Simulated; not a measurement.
# Ba2HN: stress in a strained cell, part 2 of 2

Aim: deform Ba2HN (zz strain of +2 %) and compute stress, forces and field gradients with LAPW, PAW and all-electron datasets made for the crystal.

DFT PBEsol; a database cell (COD). «Crystal datasets» are all-electron PAW datasets made for this crystal. Earlier steps stand in the parts before.

**5. Datasets made for this crystal**

input.yaml

```yaml
crystal:
  lattice:
    - [2.0130003733, 1.1622063074, 6.96762]
    - [-2.0130003733, 1.1622063074, 6.96762]
    - [0.0, -2.3244126148, 6.96762]
  atoms:
    - { symbol: Ba, position: [0.24004, 0.24004, 0.24004] }
    - { symbol: Ba, position: [0.75996, 0.75996, 0.75996] }
    - { symbol: H, position: [0.0, 0.0, 0.0] }
    - { symbol: "N", position: [0.5, 0.5, 0.5] }
kpoints:
  mp_grid: { grid: [9, 9, 9] }
scf:
  occupations: { method: fermi_dirac, width: 0.01 }
hamiltonian:
  xc: pbesol
  pseudopotentials: { kind: all_electron, datasets: crystal }
output:
  forces: true
  stress: true
  eigenvalues: true
  efg: { contact_densities: true }
```

The run is started by

```
dft run input.yaml --threads 1 --pin off --max-ram 4096MiB --backend cpu --events-out ev --progress --plain --runs-dir out
```

The log of the run:

```text
basis.fft_grid_basis auto: the FFT boxes are laid along the combinations [[1, 0, -1], [0, 1, -1], [0, 0, 1]] of the cell's own vectors, 4.026, 4.026 and 7.345 Å long. The dense box has 24×24×45 points. Along the cell's own vectors, as sized, it would have 45×45×45, 3.52 times as many. Of the 12 symmetry operations that the crystal satisfies within crystal.symmetry.tolerance (time reversal apart; of a slab, those that keep its plane) the dense box along the cell's own vectors carries 12, and the one as laid loses 8 of those. basis.fft_grid_basis: typed keeps the cell's own vectors: state it where this run's energies or levels are differenced outside the engine with another run's, or held beside a run that keeps those vectors.
hamiltonian.pseudopotentials.datasets: crystal makes datasets for this crystal and solves the spheres of its atoms anew in each pass: cutoff 280.0 eV, the density's 1120.0 eV; for an error of 0.50 meV an atom under PBE, 2.0 meV for the cell; an energy difference from a run of another recipe may be off by several times the error for the cell, under r2SCAN by more, where some 0.1 meV an atom stays at smaller errors; H in spheres of 1.376 Å, 1 of its electrons in bands; N in spheres of 1.376 Å, 5 of its electrons in bands; Ba in spheres of 1.376 Å, 10 of its electrons in bands
Ba: output.efg is read without spin–orbit coupling, which moves field gradients at and beside such atoms by some per cent and up to a factor of two; PAW files take it under magnetization.noncollinear and magnetization.spin_orbit
Engine: dft
Pseudopotentials: kind: all_electron
Pseudopotential: Ba, paw, valence charge 10, recommended cutoff 280 eV (normal), Koelling and Harmon's equation, gaussian nucleus
Pseudopotential: H, paw, valence charge 1, recommended cutoff 280 eV (normal), Koelling and Harmon's equation, gaussian nucleus
Pseudopotential: N, paw, valence charge 5, recommended cutoff 280 eV (normal), Koelling and Harmon's equation, gaussian nucleus
Functional definition: PBEsol
  exchange = pbesol_x
  correlation = pbesol_c
Crystal: 4 atoms, lattice volume = 97.805 Å³
Basis set: ecut = 280 eV, 1051 PW (Γ), FFT grids on a1−a3, a2−a3, a3, exchange–correlation on 48×48×90 points (8 copies of the dense FFT grid, shifted against one another)
Bands: 17, of which v1, the nominal top of the filled ones, is band 13 counted from 1 (12 counted from 0)
Symmetry: 12 space group operations
Space group: R-3m (ITA 166), of the structure as read, at distance tolerance 4.6e-5 Å
k-points: 85 of 729
Non-local potential: Ba, projectors of the file, l = 0: 2, l = 1: 2, l = 2: 2, l = 3: 2
Non-local potential: H, projectors of the file, l = 0: 2, l = 1: 1
Non-local potential: N, projectors of the file, l = 0: 2, l = 1: 2
PAW form: soft (Blöchl's): semilocal exchange-correlation on the pseudo side does not see the compensation charge
PAW one-centre angular grid: Ba, 194 points (default); XC on its mesh's 1851 points in the sphere
PAW one-centre angular grid: H, 110 points (default); XC on its mesh's 2265 points in the sphere
PAW one-centre angular grid: N, 110 points (default); XC on its mesh's 2063 points in the sphere
Initial density: superposition of atomic densities (neutral atoms: chi_scale 0, normalization atom)
Initial wavefunctions: pseudopotential atomic-orbital guess
Functional: x = pbesol(κ = 0.804, μ = 0.12345679012345678), c = pbesol(β = 0.046)
iter 1 solved again at ethr=8.07e-2 eV; its pass at ethr=1.00e-1 eV (dr2=2.10e1 eV) is discarded
SCF iter   1: F=—  HF=-444077.903116 eV  |F-HF|=—  |Δ(HF+E_count)|=         —  Δρ=1.01e-1  dr2=2.12e1  ethr=8.07e-2  ⟨swp⟩=2.0  Hψ=8145  notcnv=0
preconditioner: auto → Resta (q_TF=auto, 2.188 Å⁻¹)  ε∞=3.2  [insulator: Δε(μ)=2.883 eV  Ē_g=11.857 eV  σ=0.010 eV  W_gap=1.00  n_scr=22 (ndim 8)  ℏωp=17.6 eV  f_vac=0.000  D(μ)=0.00/eV (n_scr^D=0)  ε∞_Penn≈3.2]
SCF iter   2: F=—  HF=-444074.500123 eV  |F-HF|=—  |Δ(HF+E_count)|=    3.40e0  Δρ=6.86e-2  dr2=4.79e0  ethr=8.07e-2  ⟨swp⟩=4.2  Hψ=3890  notcnv=0  defer=5
SCF iter   3: F=—  HF=-444073.474052 eV  |F-HF|=—  |Δ(HF+E_count)|=    1.03e0  Δρ=1.89e-2  dr2=9.32e-1  ethr=1.84e-2  ⟨swp⟩=4.0  Hψ=3679  notcnv=0  defer=2
SCF iter   4: F=—  HF=-444073.319495 eV  |F-HF|=—  |Δ(HF+E_count)|=   1.55e-1  Δρ=1.23e-2  dr2=3.06e-1  ethr=3.58e-3  ⟨swp⟩=4.6  Hψ=3776  notcnv=0  defer=24
SCF iter   5: F=—  HF=-444073.286835 eV  |F-HF|=—  |Δ(HF+E_count)|=   3.27e-2  Δρ=5.88e-3  dr2=6.77e-2  ethr=1.18e-3  ⟨swp⟩=3.1  Hψ=3506  notcnv=0  defer=13
iter 6 solved again at ethr=1.43e-5 eV; its pass at ethr=2.60e-4 eV (dr2=3.72e-3 eV) is discarded
SCF iter   6: F=—  HF=-444073.283063 eV  |F-HF|=—  |Δ(HF+E_count)|=   3.77e-3  Δρ=1.19e-3  dr2=3.86e-3  ethr=1.43e-5  ⟨swp⟩=4.1  Hψ=7789  notcnv=0  defer=71
SCF iter   7: F=—  HF=-444073.282554 eV  |F-HF|=—  |Δ(HF+E_count)|=   5.09e-4  Δρ=2.82e-4  dr2=1.37e-4  ethr=1.43e-5  ⟨swp⟩=3.7  Hψ=3465  notcnv=0  defer=35
SCF iter   8: F=—  HF=-444073.282574 eV  |F-HF|=—  |Δ(HF+E_count)|=   2.01e-5  Δρ=6.81e-5  dr2=4.90e-6  ethr=5.29e-7  ⟨swp⟩=4.4  Hψ=4310  notcnv=0  defer=36
SCF iter   9: F=—  HF=-444073.282578 eV  |F-HF|=—  |Δ(HF+E_count)|=   4.32e-6  Δρ=4.96e-5  dr2=4.95e-6  ethr=1.88e-8  ⟨swp⟩=4.0  Hψ=3430  notcnv=0  defer=23
SCF iter  10: F=-444073.282578 eV  HF=-444073.282578 eV  |F-HF|=3.34e-8  |Δ(HF+E_count)|=   2.27e-7  Δρ=6.26e-6  dr2=7.18e-8  ethr=1.88e-8  ⟨swp⟩=4.2  Hψ=3043  notcnv=0  defer=20
SCF 1 converged in 10 iterations: F = -444073.282583 eV  dr2 = 7.18e-8
  Residual-converged pass: ⟨swp⟩=7.8  Hψ=7441  notcnv=0  max |occ|·‖R‖ = 6.6e-6 eV (tolerance 6.7e-6 eV)  dr2=8.96e-8  dr2_onsite=1.86e-8  max |Δocc| = 0.0e0
SCF converged after 10 iterations
Free energy (F): -444073.282583 eV
Harris-Foulkes:  -444073.282583 eV  (|F-HF|=3.34e-8)
Internal energy: -444073.282583 eV  (E = F + TS)
E sigma→0 (E₀):  -444073.282583 eV
Past the cutoff: the bands carry plane waves up to 1.75 times it, of which those up to 1.5 times it add -0.000083 eV an atom, each by itself; the spheres take 0.000026 eV an atom off the energy for waves past 1.75 times it
By the cutoff:   a pressure is off by up to 0.004 GPa (1.2 times the spheres' own share and the shells' term, over an atom's volume, and 0.004 GPa: a bound that held against runs at twice the plane waves)
Past the cutoffs: a stress includes 0.0003 GPa for waves and charges beyond them, in addition to the slope of what the spheres take
In the spheres:  the bands' charges fall short by 1.4e-6 e at most (sound up to 1e-3)
Fermi energy:    10.342480 eV
--- Per-component energies (eV) ---
  The terms above E_closure are by the made datasets' own strengths, without shells solved beside the bands.
--- Forces (eV/Å), atoms counted from 1 ---
  atom   1  Ba     0.00000000    -0.00000000    -0.40964464
  atom   2  Ba     0.00000000     0.00000000     0.40964464
  atom   3  H      0.00000000     0.00000000    -0.00000000
  atom   4  N      0.00000000     0.00000000    -0.00000000
  max |Σ_I F_I| component: 1.11e-16 eV/Å
--- Stress (GPa, compression-positive) ---
       -2.481471       0.000000       0.000000
        0.000000      -2.481471      -0.000000
        0.000000      -0.000000      -3.188130
  P = ⅓ Tr σ = -2.7170 GPa (-27.170 kbar)
--- PAW observables at the nuclei: V_zz in 10²¹ V/m², potentials from the cell's mean, atoms counted from 1 ---
  atom   1  Ba V_zz =    +1.897061   η = 0.0000   by run symmetry: allowed
            electrostatic potential = -9620.813776 V   contact ρ = 2062271.632830 e/Å³
  atom   2  Ba V_zz =    +1.897061   η = 0.0000   by run symmetry: allowed
            electrostatic potential = -9620.813776 V   contact ρ = 2062271.632830 e/Å³
  atom   3  H  V_zz =    +0.030065   η = 0.0000   by run symmetry: allowed
            electrostatic potential = -44.563280 V   contact ρ = 2.480353 e/Å³
  atom   4  N  V_zz =    +0.395859   η = 0.0000   by run symmetry: allowed
            electrostatic potential = -516.197678 V   contact ρ = 1407.634839 e/Å³
--- Band table (eV; the first three rows and the last of 85) ---
  k-point 0: bands = ["-17.1137", "-16.9617", "-3.5338", "-1.8886", "-1.8886", "-1.8376", "-1.7797", "-1.7797", "-0.0891", "6.8979", "8.3037", "9.2249", "9.2249", "12.8465", "12.8653"]
  k-point 1: bands = ["-17.0968", "-16.9535", "-3.4923", "-2.0510", "-1.9555", "-1.9272", "-1.8329", "-1.7973", "0.0019", "6.8930", "8.5063", "9.2775", "9.3480", "12.4728", "12.9648"]
  k-point 2: bands = ["-17.0524", "-16.9339", "-3.4169", "-2.4051", "-2.2406", "-2.0170", "-1.8702", "-1.8470", "0.0940", "7.0179", "8.8916", "9.3878", "9.4204", "11.9714", "12.4871"]
  k-point 84: bands = ["-17.0785", "-16.9727", "-3.3531", "-2.2134", "-1.9794", "-1.9222", "-1.8913", "-1.8026", "0.0996", "6.9227", "8.9325", "9.1759", "9.2906", "11.6534", "12.3460"]
```

It took 31 s on 1 thread of Arm Neoverse V1, shared host; peak memory 0.88 GiB.

Result: pressure -2.72 GPa; gap on the k mesh 1.11 eV (an odd mesh misses the zone boundary); largest force 0.410 eV/Å; Vzz Ba1 1.90 (η = 0.00), H3 0.03 (η = 0.00), N4 0.40 (η = 0.00) (10²¹ V/m²).

**6. Stress and forces compared**

Stress (GPa, compression positive):

```
          method     xx     yy     zz    yz    xz    xy
            LAPW  -2.48  -2.48  -3.19  0.00  0.00  0.00
             PAW  -2.49  -2.49  -3.20  0.00  0.00  0.00
crystal datasets  -2.48  -2.48  -3.19  0.00  0.00  0.00
```

Forces (eV/Å):

```
atom  LAPW x  LAPW y  LAPW z  PAW x  PAW y   PAW z  crystal datasets x  crystal datasets y  crystal datasets z
 Ba1   0.000   0.000  -0.410  0.000  0.000  -0.411               0.000               0.000              -0.410
 Ba2   0.000   0.000   0.410  0.000  0.000   0.411               0.000               0.000               0.410
  H3   0.000   0.000   0.000  0.000  0.000   0.000               0.000               0.000               0.000
  N4   0.000   0.000   0.000  0.000  0.000   0.000               0.000               0.000               0.000
```

| method | pressure (GPa) | gap on the k mesh (eV) | largest force (eV/Å) | Vzz Ba1 (10²¹ V/m²) | Vzz H3 (10²¹ V/m²) | Vzz N4 (10²¹ V/m²) | SCF cycles, by the record's count |
| --- | --- | --- | --- | --- | --- | --- | --- |
| LAPW | -2.72 | 1.11 | 0.410 | – | – | – | 11 |
| PAW | -2.72 | 1.11 | 0.411 | 1.90 | 0.03 | 0.40 | 7 |
| crystal datasets | -2.72 | 1.11 | 0.410 | 1.90 | 0.03 | 0.40 | 10 |

**7. What came out**

The summary covers parts 1 to 2.

| quantity | value |
| --- | --- |
| pressure | LAPW -2.72, PAW -2.72, crystal datasets -2.72 GPa |
| largest shear or deviatoric stress (LAPW) | 0.47 GPa |

What this shows: The largest part of the stress beyond the pressure is 0.47 GPa in size, in the zz component; the atoms are carried along and not relaxed. No run of the undeformed cell stands beside it, so pressure and stress hold what the given cell had before the change, as far as its symmetry allows. PAW: stress within 0.01 GPa of LAPW, forces within 2 meV/Å. Crystal datasets: stress within 0.01 GPa of LAPW, forces within 1 meV/Å. Spin-orbit coupling is left out, though the cell holds Ba; in elements this heavy it can shift bands and gaps by tenths of an eV.

The gaps are Kohn-Sham values of a semilocal functional, not quasiparticle or optical gaps. Such gaps usually fall short of the measured ones.
